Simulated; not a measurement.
# InP3: candidate structures, part 3 of 4

2 trial structures of InP3 are relaxed, then compared.

DFT PBE, scalar-relativistic, plane waves, PAW. The steps go on from the part before.

## (7) Coarse relaxation (candidate B)

The input, input.yaml:

```yaml
crystal:
  lattice:
    - [4.278960514, 0.0, 0.0]
    - [0.0, 4.278960514, 0.0]
    - [0.0, 0.0, 4.278960514]
  atoms:
    - { symbol: In, position: [0.0, 0.0, 0.0] }
    - { symbol: P, position: [0.0, 0.5, 0.5] }
    - { symbol: P, position: [0.5, 0.0, 0.5] }
    - { symbol: P, position: [0.5, 0.5, 0.0] }
basis:
  ecutwfc: 420
kpoints:
  mp_grid: { grid: [4, 4, 4] }
hamiltonian:
  xc: pbe
scf:
  occupations: { method: gaussian, width: 0.1 }
  lower_state_search: "off"
output:
  forces: true
  stress: true
  eigenvalues: true
relax:
  adjacent_minimum: "off"
  f_tol: 0.04
  max_steps: 70
  cell: { stress_tol: 0.4 }
```

Command:

```sh
dft run input.yaml --threads 1 --pin off --max-ram 2560MiB --backend cpu --events-out ev --progress --plain --runs-dir out
```

What it wrote:

```text
Warning: RAYON_NUM_THREADS=1 ignored (pool sized by the plan → 1); use --threads N
Engine: dft, x86_64-unknown-linux-gnu
Pseudopotentials: kind: paw
Pseudopotential: In, paw, valence charge 13, recommended cutoff 420 eV (normal), In.paw
Pseudopotential: P, paw, valence charge 5, recommended cutoff 420 eV (normal), P.paw
Functional definition: PBE
  parameter kappa = 0.804
  parameter beta = 0.06672455060314922
  exchange = pbe_x(kappa = kappa, mu = beta*pi^2/3)
  correlation = pbe_c(beta = beta)
Crystal: 4 atoms, lattice volume = 78.346 Å³
Basis set: ecut = 420 eV, 1551 PW (Γ), exchange–correlation on 60×60×60 points (8 copies of the dense FFT grid, shifted against one another)
Bands: 18, of which v1, the nominal top of the filled ones, is band 14 counted from 1 (13 counted from 0)
Symmetry: 48 space group operations
Space group: Pm-3m (ITA 221), of the structure as read, at distance tolerance 4.3e-5 Å
k-points: 10 of 64
Non-local potential: In, projectors of the file, l = 0: 2, l = 1: 2, l = 2: 2, l = 3: 2
Non-local potential: P, projectors of the file, l = 0: 2, l = 1: 2, l = 2: 2
PAW form: soft (Blöchl's): semilocal exchange-correlation on the pseudo side does not see the compensation charge
PAW one-centre angular grid: In, 590 points (default); XC on 64 Gauss nodes
PAW one-centre angular grid: P, 110 points (default); XC on 64 Gauss nodes
Initial density: superposition of atomic densities (neutral atoms: chi_scale 0, normalization atom), corrected by the library's trained network
Initial wavefunctions: pseudopotential atomic-orbital guess
Functional: x = pbe(κ = 0.804, μ = 0.2195149727645171), c = pbe(β = 0.06672455060314922)
SCF iter   1: F=—  HF=-7862.097882 eV  |F-HF|=—  |Δ(HF+E_count)|=         —  Δρ=1.74e-3  dr2=5.58e-3  ethr=1.77e-3  ⟨swp⟩=8.1  Hψ=1068  notcnv=0
preconditioner: auto → Resta (q_TF=auto, 2.298 Å⁻¹)  ε∞=5.8  [insulator: Δε(μ)=0.587 eV  Ē_g=10.094 eV  σ=0.100 eV  W_gap=0.84  n_scr=18 (ndim 8)  ℏωp=22.2 eV  f_vac=0.000  D(μ)=2.15/eV (n_scr^D=18)  ε∞_Penn≈5.8]
SCF iter   2: F=—  HF=-7862.095020 eV  |F-HF|=—  |Δ(HF+E_count)|=   2.86e-3  Δρ=1.22e-3  dr2=1.68e-3  ethr=1.99e-5  ⟨swp⟩=2.2  Hψ=411  notcnv=0
SCF iter   3: F=—  HF=-7862.094749 eV  |F-HF|=—  |Δ(HF+E_count)|=   2.71e-4  Δρ=3.42e-4  dr2=1.90e-4  ethr=5.98e-6  ⟨swp⟩=2.1  Hψ=218  notcnv=0
SCF iter   4: F=—  HF=-7862.094699 eV  |F-HF|=—  |Δ(HF+E_count)|=   4.99e-5  Δρ=1.23e-4  dr2=6.84e-6  ethr=6.80e-7  ⟨swp⟩=2.8  Hψ=336  notcnv=0
SCF iter   5: F=—  HF=-7862.094687 eV  |F-HF|=—  |Δ(HF+E_count)|=   1.16e-5  Δρ=2.86e-5  dr2=3.84e-7  ethr=2.44e-8  ⟨swp⟩=2.0  Hψ=314  notcnv=0
SCF iter   6: F=-7862.094687 eV  HF=-7862.094687 eV  |F-HF|=1.20e-9  |Δ(HF+E_count)|=   9.12e-8  Δρ=3.34e-6  dr2=8.93e-9  ethr=3.57e-10  ⟨swp⟩=7.8  Hψ=898  notcnv=0
SCF 1 converged in 6 iterations: F = -7862.094687 eV  dr2 = 8.93e-9
relax step   1: F+E_penalty+E_count = -7862.09468728 eV  Δ(F+E_penalty+E_count) = +0.000e0 eV  max|allowed force component| = 1.634e-29 eV/Å  Δτ_max = 0.0000 Å  P = -4.689 GPa  Ω = 78.346 Å³  (6 SCF iters, dr2 threshold 1.00e-7 eV, accepted)
Crystal: 4 atoms, lattice volume = 70.189 Å³
Basis set: ecut = 420 eV, 1357 PW (Γ), exchange–correlation on 60×60×60 points (8 copies of the dense FFT grid, shifted against one another)
Initial density: handed on by an earlier stage of this run
Initial wavefunctions: those handed on with the density
iter 1 solved again at ethr=1.13e-5 eV; its pass at ethr=3.10e-3 eV (dr2=3.16e-3 eV) is discarded
SCF iter   1: F=—  HF=-7862.147668 eV  |F-HF|=—  |Δ(HF+E_count)|=         —  Δρ=1.97e-3  dr2=3.10e-3  ethr=1.13e-5  ⟨swp⟩=2.0  Hψ=1269  notcnv=0
preconditioner: auto → Resta (q_TF=auto, 2.341 Å⁻¹)  ε∞=6.0  [insulator: Δε(μ)=0.469 eV  Ē_g=10.477 eV  σ=0.100 eV  W_gap=0.76  n_scr=18 (ndim 8)  ℏωp=23.5 eV  f_vac=0.000  D(μ)=1.80/eV (n_scr^D=18)  ε∞_Penn≈6.0]
SCF iter   2: F=—  HF=-7862.146951 eV  |F-HF|=—  |Δ(HF+E_count)|=   7.17e-4  Δρ=1.16e-3  dr2=1.14e-3  ethr=1.11e-5  ⟨swp⟩=1.0  Hψ=180  notcnv=0
SCF iter   3: F=—  HF=-7862.146695 eV  |F-HF|=—  |Δ(HF+E_count)|=   2.56e-4  Δρ=1.71e-4  dr2=1.65e-5  ethr=4.07e-6  ⟨swp⟩=2.0  Hψ=267  notcnv=0
SCF iter   4: F=—  HF=-7862.146695 eV  |F-HF|=—  |Δ(HF+E_count)|=   5.32e-7  Δρ=3.73e-5  dr2=1.04e-6  ethr=5.89e-8  ⟨swp⟩=2.3  Hψ=258  notcnv=0
iter 5 did not close the SCF: its close was put off for the readings that it lacked (scf_convergence_deferred on its scf_iter line)
SCF iter   5: F=-7862.146695 eV  HF=-7862.146695 eV  |F-HF|=3.68e-9  |Δ(HF+E_count)|=   6.97e-8  Δρ=8.00e-6  dr2=3.75e-8  ethr=3.71e-9  ⟨swp⟩=2.0  Hψ=313  notcnv=0
SCF iter   6: F=-7862.146695 eV  HF=-7862.146695 eV  |F-HF|=1.07e-10  |Δ(HF+E_count)|=   1.49e-8  Δρ=2.11e-6  dr2=2.46e-9  ethr=1.34e-10  ⟨swp⟩=2.4  Hψ=684  notcnv=0
SCF 2 converged in 6 iterations: F = -7862.146695 eV  dr2 = 2.46e-9
relax step   2: F+E_penalty+E_count = -7862.14669473 eV  Δ(F+E_penalty+E_count) = -5.201e-2 eV  max|allowed force component| = 1.305e-29 eV/Å  Δτ_max = 0.0000 Å  P = +3.557 GPa  Ω = 70.189 Å³  energy of the carried Pulay correction = +1.867e-3 eV  (6 SCF iters, dr2 threshold 4.00e-7 eV, accepted)
Crystal: 4 atoms, lattice volume = 73.489 Å³
Basis set: ecut = 420 eV, 1365 PW (Γ), exchange–correlation on 60×60×60 points (8 copies of the dense FFT grid, shifted against one another)
iter 1 solved again at ethr=2.55e-6 eV; its pass at ethr=3.10e-3 eV (dr2=7.13e-4 eV) is discarded
SCF iter   1: F=—  HF=-7862.176966 eV  |F-HF|=—  |Δ(HF+E_count)|=         —  Δρ=8.82e-4  dr2=6.84e-4  ethr=2.55e-6  ⟨swp⟩=3.3  Hψ=1356  notcnv=0
preconditioner: auto → Resta (q_TF=auto, 2.323 Å⁻¹)  ε∞=5.9  [insulator: Δε(μ)=0.543 eV  Ē_g=10.305 eV  σ=0.100 eV  W_gap=0.80  n_scr=18 (ndim 8)  ℏωp=22.9 eV  f_vac=0.000  D(μ)=2.04/eV (n_scr^D=18)  ε∞_Penn≈5.9]
SCF iter   2: F=—  HF=-7862.176808 eV  |F-HF|=—  |Δ(HF+E_count)|=   1.58e-4  Δρ=5.14e-4  dr2=2.41e-4  ethr=2.44e-6  ⟨swp⟩=1.1  Hψ=181  notcnv=0
SCF iter   3: F=—  HF=-7862.176745 eV  |F-HF|=—  |Δ(HF+E_count)|=   6.26e-5  Δρ=7.48e-5  dr2=4.15e-6  ethr=8.62e-7  ⟨swp⟩=2.0  Hψ=269  notcnv=0
iter 4 did not close the SCF: its close was put off for the readings that it lacked (scf_convergence_deferred on its scf_iter line)
SCF iter   4: F=-7862.176746 eV  HF=-7862.176746 eV  |F-HF|=3.54e-8  |Δ(HF+E_count)|=   1.14e-6  Δρ=1.46e-5  dr2=1.06e-7  ethr=1.48e-8  ⟨swp⟩=2.6  Hψ=259  notcnv=0
iter 5 did not close the SCF: its close was put off for the readings that it lacked (scf_convergence_deferred on its scf_iter line)
SCF iter   5: F=-7862.176746 eV  HF=-7862.176746 eV  |F-HF|=6.98e-9  |Δ(HF+E_count)|=   5.33e-8  Δρ=3.63e-6  dr2=1.05e-8  ethr=3.79e-10  ⟨swp⟩=2.0  Hψ=304  notcnv=0
SCF iter   6: F=-7862.176746 eV  HF=-7862.176746 eV  |F-HF|=1.06e-10  |Δ(HF+E_count)|=   1.66e-9  Δρ=6.69e-7  dr2=3.26e-10  ethr=3.73e-11  ⟨swp⟩=2.9  Hψ=652  notcnv=0
SCF 3 converged in 6 iterations: F = -7862.176746 eV  dr2 = 3.26e-10
relax step   3: F+E_penalty+E_count = -7862.17674637 eV  Δ(F+E_penalty+E_count) = -3.005e-2 eV  max|allowed force component| = 5.588e-31 eV/Å  Δτ_max = 0.0000 Å  P = -0.398 GPa  Ω = 73.489 Å³  energy of the carried Pulay correction = +1.087e-3 eV  (6 SCF iters, dr2 threshold 4.00e-7 eV, accepted)
Initial wavefunctions: pseudopotential atomic-orbital guess (no wavefunctions were taken with the density)
iter 1 solved again at ethr=1.94e-7 eV; its pass at ethr=3.10e-3 eV (dr2=5.43e-5 eV) is discarded
SCF iter   1: F=—  HF=-7862.175848 eV  |F-HF|=—  |Δ(HF+E_count)|=         —  Δρ=8.03e-5  dr2=8.02e-7  ethr=1.94e-7  ⟨swp⟩=3.5  Hψ=1642  notcnv=0
preconditioner: auto → Resta (q_TF=auto, 2.323 Å⁻¹)  ε∞=6.0  [insulator: Δε(μ)=0.541 eV  Ē_g=10.300 eV  σ=0.100 eV  W_gap=0.80  n_scr=18 (ndim 8)  ℏωp=22.9 eV  f_vac=0.000  D(μ)=2.05/eV (n_scr^D=18)  ε∞_Penn≈6.0]
SCF iter   2: F=—  HF=-7862.175845 eV  |F-HF|=—  |Δ(HF+E_count)|=   3.44e-6  Δρ=3.88e-5  dr2=1.82e-7  ethr=2.86e-9  ⟨swp⟩=2.0  Hψ=269  notcnv=0
SCF iter   3: F=—  HF=-7862.175845 eV  |F-HF|=—  |Δ(HF+E_count)|=   2.93e-7  Δρ=8.49e-6  dr2=1.39e-8  ethr=6.50e-10  ⟨swp⟩=2.0  Hψ=301  notcnv=0
iter 4 did not close the SCF: its close was put off for the readings that it lacked (scf_convergence_deferred on its scf_iter line)
SCF iter   4: F=-7862.175845 eV  HF=-7862.175845 eV  |F-HF|=3.82e-11  |Δ(HF+E_count)|=   1.28e-8  Δρ=2.70e-7  dr2=2.03e-11  ethr=4.95e-11  ⟨swp⟩=2.0  Hψ=311  notcnv=0
iter 5 did not close the SCF: its close was put off for the readings that it lacked (scf_convergence_deferred on its scf_iter line)
SCF iter   5: F=-7862.175845 eV  HF=-7862.175845 eV  |F-HF|=0.00e0  |Δ(HF+E_count)|=  1.46e-10  Δρ=6.17e-8  dr2=1.47e-12  ethr=1.00e-12  ⟨swp⟩=1.8  Hψ=211  notcnv=0
SCF iter   6: F=-7862.175845 eV  HF=-7862.175845 eV  |F-HF|=9.09e-13  |Δ(HF+E_count)|=  9.09e-13  Δρ=7.40e-9  dr2=4.18e-14  ethr=1.00e-12  ⟨swp⟩=3.4  Hψ=612  notcnv=0
SCF 4 converged in 6 iterations: F = -7862.175845 eV  dr2 = 4.18e-14
relax step   4: F+E_penalty+E_count = -7862.17584495 eV  Δ(F+E_penalty+E_count) = +9.014e-4 eV  max|allowed force component| = 9.424e-31 eV/Å  Δτ_max = 0.0000 Å  P = -0.409 GPa  Ω = 73.489 Å³  stress off target by 4.09e-1 GPa  SCF on the basis re-selected at this cell (its energy is not comparable with the rows above)  (6 SCF iters)
basis re-selected at this cell: Δ(F+E_penalty+E_count) = +9.014e-4 eV, ΔP = -0.011 GPa vs the last step (what re-selecting the basis moved, of the pressure what is left beyond the Pulay correction that the steps carried, after the strain that the cell walked since its last selection, with what the two solves' SCF thresholds leave and, on support functions, any second-order correction that the steps lacked; it is no measure of the basis error at this ecutwfc). This SCF's stress stands 4.09e-1 GPa from its target on what of the cell is left free (relax.cell.stress_tol is 4.00e-1 GPa) and its largest allowed force component is 9.42e-31 eV/Å (relax.f_tol is 4.00e-2 eV/Å): not within both, so this SCF does not close the relaxation
Crystal: 4 atoms, lattice volume = 73.134 Å³
iter 1 solved again at ethr=2.81e-8 eV; its pass at ethr=3.10e-3 eV (dr2=7.87e-6 eV) is discarded
SCF iter   1: F=—  HF=-7862.176423 eV  |F-HF|=—  |Δ(HF+E_count)|=         —  Δρ=8.88e-5  dr2=6.81e-6  ethr=2.81e-8  ⟨swp⟩=3.3  Hψ=1210  notcnv=0
preconditioner: auto → Resta (q_TF=auto, 2.325 Å⁻¹)  ε∞=6.0  [insulator: Δε(μ)=0.534 eV  Ē_g=10.318 eV  σ=0.100 eV  W_gap=0.80  n_scr=18 (ndim 8)  ℏωp=23.0 eV  f_vac=0.000  D(μ)=2.02/eV (n_scr^D=18)  ε∞_Penn≈6.0]
SCF iter   2: F=—  HF=-7862.176419 eV  |F-HF|=—  |Δ(HF+E_count)|=   4.67e-6  Δρ=5.21e-5  dr2=2.45e-6  ethr=2.43e-8  ⟨swp⟩=1.0  Hψ=180  notcnv=0
iter 3 did not close the SCF: its close was put off for the readings that it lacked (scf_convergence_deferred on its scf_iter line)
SCF iter   3: F=-7862.176418 eV  HF=-7862.176418 eV  |F-HF|=1.01e-8  |Δ(HF+E_count)|=   5.32e-7  Δρ=7.66e-6  dr2=4.13e-8  ethr=8.74e-9  ⟨swp⟩=2.0  Hψ=263  notcnv=0
iter 4 did not close the SCF: its close was put off for the readings that it lacked (scf_convergence_deferred on its scf_iter line)
SCF iter   4: F=-7862.176418 eV  HF=-7862.176418 eV  |F-HF|=4.27e-10  |Δ(HF+E_count)|=   1.12e-8  Δρ=1.21e-6  dr2=7.74e-10  ethr=1.48e-10  ⟨swp⟩=2.3  Hψ=235  notcnv=0
iter 5 did not close the SCF: its close was put off for the readings that it lacked (scf_convergence_deferred on its scf_iter line)
SCF iter   5: F=-7862.176418 eV  HF=-7862.176418 eV  |F-HF|=3.82e-11  |Δ(HF+E_count)|=  4.88e-10  Δρ=2.86e-7  dr2=6.72e-11  ethr=2.77e-12  ⟨swp⟩=2.0  Hψ=305  notcnv=0
SCF iter   6: F=-7862.176418 eV  HF=-7862.176418 eV  |F-HF|=1.82e-12  |Δ(HF+E_count)|=  7.28e-12  Δρ=6.46e-8  dr2=2.59e-12  ethr=1.00e-12  ⟨swp⟩=2.3  Hψ=656  notcnv=0
SCF 5 converged in 6 iterations: F = -7862.176418 eV  dr2 = 2.59e-12
relax step   5: F+E_penalty+E_count = -7862.17641802 eV  Δ(F+E_penalty+E_count) = -5.731e-4 eV  max|allowed force component| = 9.573e-31 eV/Å  Δτ_max = 0.0000 Å  P = -0.029 GPa  Ω = 73.134 Å³  energy of the carried Pulay correction = +8.497e-5 eV  (6 SCF iters, dr2 threshold 4.00e-7 eV, accepted)
iter 1 solved again at ethr=1.71e-7 eV; its pass at ethr=3.10e-3 eV (dr2=4.79e-5 eV) is discarded
SCF iter   1: F=—  HF=-7862.176367 eV  |F-HF|=—  |Δ(HF+E_count)|=         —  Δρ=4.66e-6  dr2=2.78e-9  ethr=1.71e-7  ⟨swp⟩=3.5  Hψ=1635  notcnv=0
eigensolver tolerance schedule: the retry pair's looser diagonalisation over-reported the residual by 17219.15 of it (diagonalisation noise at 18.84 of the residual, at the tolerance the schedule requests for it); recorded, not acted on — ethr = c·dr2/N_el stays at c = 1.0e-1
preconditioner: auto → Resta (q_TF=auto, 2.325 Å⁻¹)  ε∞=6.0  [insulator: Δε(μ)=0.534 eV  Ē_g=10.319 eV  σ=0.100 eV  W_gap=0.80  n_scr=18 (ndim 8)  ℏωp=23.0 eV  f_vac=0.000  D(μ)=2.02/eV (n_scr^D=18)  ε∞_Penn≈6.0]
SCF iter   2: F=—  HF=-7862.176366 eV  |F-HF|=—  |Δ(HF+E_count)|=   1.10e-6  Δρ=2.14e-6  dr2=5.36e-10  ethr=9.93e-12  ⟨swp⟩=3.1  Hψ=371  notcnv=0
iter 3 did not close the SCF: its close was put off for the readings that it lacked (scf_convergence_deferred on its scf_iter line)
SCF iter   3: F=-7862.176366 eV  HF=-7862.176366 eV  |F-HF|=1.73e-10  |Δ(HF+E_count)|=   1.50e-9  Δρ=7.27e-7  dr2=7.15e-11  ethr=1.91e-12  ⟨swp⟩=2.5  Hψ=308  notcnv=0
iter 4 did not close the SCF: its close was put off for the readings that it lacked (scf_convergence_deferred on its scf_iter line)
SCF iter   4: F=-7862.176366 eV  HF=-7862.176366 eV  |F-HF|=1.82e-12  |Δ(HF+E_count)|=  1.78e-10  Δρ=2.92e-8  dr2=2.63e-13  ethr=1.00e-12  ⟨swp⟩=1.5  Hψ=212  notcnv=0
iter 5 did not close the SCF: its close was put off for the readings that it lacked (scf_convergence_deferred on its scf_iter line)
SCF iter   5: F=-7862.176366 eV  HF=-7862.176366 eV  |F-HF|=9.09e-13  |Δ(HF+E_count)|=  3.64e-12  Δρ=4.19e-9  dr2=8.25e-15  ethr=1.00e-12  ⟨swp⟩=1.2  Hψ=182  notcnv=0
iter 6 did not close the SCF: its close was put off for the readings that it lacked (scf_convergence_deferred on its scf_iter line)
SCF iter   6: F=-7862.176366 eV  HF=-7862.176366 eV  |F-HF|=4.55e-12  |Δ(HF+E_count)|=  2.73e-12  Δρ=7.57e-10  dr2=2.83e-16  ethr=1.00e-12  ⟨swp⟩=1.1  Hψ=181  notcnv=0
SCF iter   7: F=-7862.176366 eV  HF=-7862.176366 eV  |F-HF|=0.00e0  |Δ(HF+E_count)|=  9.09e-13  Δρ=1.71e-10  dr2=2.15e-17  ethr=1.00e-12  ⟨swp⟩=3.1  Hψ=598  notcnv=0
SCF 6 converged in 7 iterations: F = -7862.176366 eV  dr2 = 2.15e-17
relax step   6: F+E_penalty+E_count = -7862.17636608 eV  Δ(F+E_penalty+E_count) = +5.193e-5 eV  max|allowed force component| = 2.186e-30 eV/Å  Δτ_max = 0.0000 Å  P = -0.030 GPa  Ω = 73.134 Å³  stress off target by 2.99e-2 GPa  SCF on the basis re-selected at this cell (its energy is not comparable with the rows above)  (7 SCF iters)
basis re-selected at this cell: Δ(F+E_penalty+E_count) = +5.193e-5 eV, ΔP = -0.001 GPa vs the last step (what re-selecting the basis moved, of the pressure what is left beyond the Pulay correction that the steps carried, after the strain that the cell walked since its last selection, with what the two solves' SCF thresholds leave and, on support functions, any second-order correction that the steps lacked; it is no measure of the basis error at this ecutwfc). This SCF's stress stands 2.99e-2 GPa from its target on what of the cell is left free (relax.cell.stress_tol is 4.00e-1 GPa) and its largest allowed force component is 2.19e-30 eV/Å (relax.f_tol is 4.00e-2 eV/Å): within both
SCF converged after 7 iterations
Free energy (F): -7862.176366 eV
Harris-Foulkes:  -7862.176366 eV  (|F-HF|=0.00e0)
Internal energy: -7862.166265 eV  (E = F + TS)
E sigma→0 (E₀):  -7862.171315 eV
Entropy (-TS):   -0.010101 eV (-2.525 meV/atom)
Fermi energy:    9.604910 eV
--- Per-component energies (eV) ---
  E_band       = 34.040370
  E_kinetic    = 444.092809
  E_local      = -1289.969688  (includes V_loc(G=0)·N_el)
  E_nonlocal   = 469.125990
  E_hartree    = 506.005560
  E_xc         = -396.352074
  E_vxc        = -277.328094  (∫ρ·V_xc dr)
  E_paw        = -5861.587495  (= ΣΔE_a)
  E_vpaw       = -323.891803  (= ΣTr[D̂ρ^β])
  E_aug_tail   = 0.000036  (compensation charges beyond the density's cutoff)
  E_ewald      = -1733.481402
  E_smearing   = -0.010101  (= −TS)
  E_closure    = -0.000000  (closes the sum)
  Σ components = -7862.176366   (vs F -7862.176366, Δ=0.00e0)
--- Forces (eV/Å), atoms counted from 1 ---
  atom   1  In    -0.00000000    -0.00000000    -0.00000000
  atom   2  P      0.00000000    -0.00000000     0.00000000
  atom   3  P      0.00000000     0.00000000     0.00000000
  atom   4  P     -0.00000000    -0.00000000     0.00000000
  max |Σ_I F_I| component: 1.77e-30 eV/Å
--- Stress (GPa, compression-positive) ---
       -0.029859       0.000000      -0.000000
        0.000000      -0.029859       0.000000
       -0.000000       0.000000      -0.029859
  P = ⅓ Tr σ = -0.0299 GPa (-0.299 kbar)
--- Band table (eV; the first three rows and the last of 10) ---
  k-point 0: bands = ["-4.5413", "-4.5413", "-4.4518", "-4.4518", "-4.4518", "-3.9974", "2.0111", "2.0111", "4.9030", "4.9030", "4.9030", "7.1801", "10.0803", "10.0803", "10.0803", "12.1304", "12.1304", "12.1304"]
  k-point 1: bands = ["-4.5264", "-4.5134", "-4.4721", "-4.4721", "-4.4505", "-3.5219", "0.2902", "2.0864", "5.4198", "5.4198", "5.4728", "9.0717", "9.0717", "9.1711", "9.2631", "10.4694", "11.6894", "11.6894"]
  k-point 2: bands = ["-4.5114", "-4.4921", "-4.4921", "-4.4883", "-4.4491", "-2.4737", "-1.5298", "2.1687", "6.0897", "6.5871", "6.5871", "7.3113", "7.3113", "8.4935", "8.8174", "12.0293", "12.0293", "13.1361"]
  k-point 9: bands = ["-4.6016", "-4.6016", "-4.6016", "-4.4036", "-4.4036", "0.2532", "0.2532", "0.2532", "3.4803", "3.9498", "3.9498", "3.9498", "5.4205", "13.1701", "13.1701", "13.1701", "13.3917", "13.3917"]
--- Relaxed structure (4 steps of the walk, 4 accepted, 2 SCFs on fresh bases) ---
  F+E_penalty+E_count = -7862.17636608 eV   max|allowed force component| = 2.186e-30 eV/Å   (the final SCF, on the basis selected at the relaxed cell)
  cell:  # Å, volume = 73.1338 Å³
    - [4.181890523534298, 2.3432147656711365e-33, 5.135813185032629e-34]
    - [2.3432147656711365e-33, 4.181890523534298, -3.932106969790606e-34]
    - [5.135813185032629e-34, -3.932106969790606e-34, 4.181890523534298]
  atoms:
    - { symbol: In, position: [-3.0306258376955927e-33, 1.2002478565131074e-34, -2.400495713026129e-34] }
    - { symbol: P, position: [2.970613444869877e-33, 0.5, 0.5] }
    - { symbol: P, position: [0.5, -6.077866950749653e-48, 0.5] }
    - { symbol: P, position: [0.5, 0.5, 2.400495713026147e-34] }
```

Wall time 4 s (1 thread of Intel Xeon 6975P-C (Granite Rapids), shared host); peak memory 0.35 GiB.

Step by step:

| step | E - E(step 1) (eV/cell) | largest force component (eV/Å) | pressure (GPa) | volume (Å³) |
| --- | --- | --- | --- | --- |
| 1 | 0.0000 | 0.0000 | -4.69 | 78.35 |
| 2 | -0.0520 | 0.0000 | 3.56 | 70.19 |
| 3 | -0.0821 | 0.0000 | -0.40 | 73.49 |
| 4 | -0.0812 | 0.0000 | -0.41 | 73.49 |
| 5 | -0.0817 | 0.0000 | -0.03 | 73.13 |
| 6 | -0.0817 | 0.0000 | -0.03 | 73.13 |

Step 1 is the start. Steps 4, 6 each repeat the geometry before them on a plane-wave basis chosen anew, so the energy can jump there without any move.

|  | before | after | change |
| --- | --- | --- | --- |
| a (Å) | 4.279 | 4.182 | -2.3 % |
| b (Å) | 4.279 | 4.182 | -2.3 % |
| c (Å) | 4.279 | 4.182 | -2.3 % |
| volume (Å³/atom) | 19.59 | 18.28 | -6.7 % |
| shortest distance (Å) | 3.026 | 2.957 | -2.3 % |
| space group (0.01 Å) | Pm-3m | Pm-3m | same |

Forces and stress were held to the start's 48 operations: a distortion of lower symmetry was not tested.

(Part 3 of 4 ends here.)
